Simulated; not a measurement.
# Molecular dynamics of Al6BN6F3

The input (input.yaml):

```yaml
accuracy: low
crystal:
  lattice:
    - [5.391874, 0.0, 0.0]
    - [-2.695937, 5.21853, 0.0]
    - [0.0, 0.0, 17.278682]
  atoms:
    - { symbol: Al, position: [0.3333333, 0.0, 0.0578748] }
    - { symbol: Al, position: [0.32805171, 0.52221105, 0.03371739] }
    - { symbol: "N", position: [0.12208925, 0.67985918, 0.01820154] }
    - { symbol: "N", position: [0.15069883, 0.18552368, 0.04421754] }
    - { symbol: Al, position: [0.89787705, 0.08476436, 0.12582506] }
    - { symbol: Al, position: [0.87114165, 0.57947298, 0.10364217] }
    - { symbol: "N", position: [0.62149733, 0.71784962, 0.10921483] }
    - { symbol: "N", position: [0.6500323, 0.22365929, 0.12401316] }
    - { symbol: Al, position: [0.36766037, 0.11975449, 0.20019418] }
    - { symbol: Al, position: [0.33100256, 0.59419083, 0.1838039] }
    - { symbol: "N", position: [0.15201786, 0.7881456, 0.17707721] }
    - { symbol: "N", position: [0.15131875, 0.27035237, 0.21694929] }
    - { symbol: B, position: [0.54510021, 0.09634374, 0.39001973] }
    - { symbol: F, position: [0.3445902, -0.08580627, 0.42936958] }
    - { symbol: F, position: [0.54943351, 0.07895817, 0.31230134] }
    - { symbol: F, position: [0.74353693, 0.29486038, 0.42415928] }
basis:
  ecutwfc: 420.0
kpoints:
  mp_grid: { grid: [2, 2, 1] }
hamiltonian:
  xc: pbesol
  pseudopotentials: { kind: paw, paw: { folder: soft_1 } }
scf:
  occupations: { method: fermi_dirac, width: 0.05 }
  lower_state_search: "off"
md:
  timestep: 1.5
  n_steps: 170
  ensemble: nvt_langevin
  temperature: 500.0
  initial_velocities: maxwell_boltzmann
  seed: 300989
  friction: 0.02
  constraints: [{ sites: [0] }]
```

Command:

```bash
$ dft run input.yaml --threads 1 --pin off --max-ram 3072MiB --backend cpu --events-out ev --progress --plain --runs-dir out
```

It starts from a partly relaxed structure (largest force component 0.14 eV/Å).

Output, in part (step lines):

```
md step     0: t =     0.00 fs  T =   500.0 K  F+E_penalty+E_count = -7982.21876754 eV  E_kin = 0.969450 eV  (13 SCF iters)
md step     1: t =     1.50 fs  T =   488.0 K  F+E_penalty+E_count = -7982.18707814 eV  E_kin = 0.946103 eV  (9 SCF iters)
md step     2: t =     3.00 fs  T =   424.6 K  F+E_penalty+E_count = -7982.09814031 eV  E_kin = 0.823270 eV  (9 SCF iters)
md step     3: t =     4.50 fs  T =   343.1 K  F+E_penalty+E_count = -7981.97652192 eV  E_kin = 0.665160 eV  (8 SCF iters)
md step     4: t =     6.00 fs  T =   255.4 K  F+E_penalty+E_count = -7981.85487623 eV  E_kin = 0.495217 eV  (8 SCF iters)
md step     5: t =     7.50 fs  T =   229.0 K  F+E_penalty+E_count = -7981.75197191 eV  E_kin = 0.443965 eV  (6 SCF iters)
md step     6: t =     9.00 fs  T =   180.8 K  F+E_penalty+E_count = -7981.67917140 eV  E_kin = 0.350508 eV  (7 SCF iters)
md step     7: t =    10.50 fs  T =   204.8 K  F+E_penalty+E_count = -7981.64297430 eV  E_kin = 0.397072 eV  (7 SCF iters)
[... lines left out ...]
md step   169: t =   253.50 fs  T =   560.0 K  F+E_penalty+E_count = -7981.48640099 eV  E_kin = 1.085864 eV  (7 SCF iters)
md step   170: t =   255.00 fs  T =   577.8 K  F+E_penalty+E_count = -7981.49237525 eV  E_kin = 1.120361 eV  (8 SCF iters)
```

The steps, from the saved trajectory:

| time (fs) | T (K) | potential energy less start (eV) |
| --- | --- | --- |
| 0.0 | 500 | 0.000 |
| 7.5 | 229 | 0.467 |
| 15.0 | 326 | 0.515 |
| 22.5 | 344 | 0.496 |
| 30.0 | 317 | 0.602 |
| 37.5 | 368 | 0.549 |
| 45.0 | 306 | 0.705 |
| 52.5 | 357 | 0.741 |
| 60.0 | 351 | 0.826 |
| 67.5 | 454 | 0.886 |
| 75.0 | 481 | 0.856 |
| 82.5 | 503 | 0.729 |
| 90.0 | 543 | 0.680 |
| 97.5 | 416 | 0.956 |
| 105.0 | 404 | 0.899 |
| 112.5 | 335 | 0.948 |
| 120.0 | 417 | 0.851 |
| 127.5 | 530 | 0.629 |
| 135.0 | 641 | 0.692 |
| 142.5 | 445 | 0.998 |
| 150.0 | 459 | 0.927 |
| 157.5 | 407 | 1.043 |
| 165.0 | 353 | 0.979 |
| 172.5 | 396 | 0.908 |
| 180.0 | 453 | 0.677 |
| 187.5 | 454 | 0.893 |
| 195.0 | 413 | 0.975 |
| 202.5 | 579 | 0.617 |
| 210.0 | 606 | 0.649 |
| 217.5 | 529 | 0.815 |
| 225.0 | 556 | 0.811 |
| 232.5 | 506 | 0.756 |
| 240.0 | 573 | 0.757 |
| 247.5 | 580 | 0.729 |
| 255.0 | 578 | 0.726 |

The run went to its last step. A run of 0.26 ps of so small a system gives no equilibrium averages. Limits of this set-up: coarse k mesh, thin slab, slab without dipole correction, no dispersion correction for a molecule that may bind weakly, PAW files made for another functional, low accuracy level.

Mean squared displacements from the first frame to the last: Al 0.03 Å², N 0.03 Å², B 0.65 Å², F 0.89 Å².

Last frame:

```xyz
16
Lattice="5.3919 0.0000 0.0000 -2.6959 5.2185 0.0000 0.0000 0.0000 17.2787" Properties=species:S:1:pos:R:3
Al 1.797 0.000 1.000
Al 0.424 2.718 0.391
N -1.081 3.557 0.156
N 0.300 0.930 0.643
Al 4.769 0.367 2.188
Al 3.285 2.981 1.727
N 1.549 3.746 1.780
N 3.035 1.046 2.168
Al 1.771 0.521 3.429
Al 0.382 2.981 2.999
N -1.250 3.972 3.034
N 0.268 1.408 3.656
B 2.060 0.963 6.505
F 0.930 0.398 6.902
F 2.558 0.800 5.192
F 2.895 1.581 7.261
```

Time of the run: 12 min on 1 thread of Arm Neoverse V2, with other jobs on the host, peak memory 0.66 GiB.
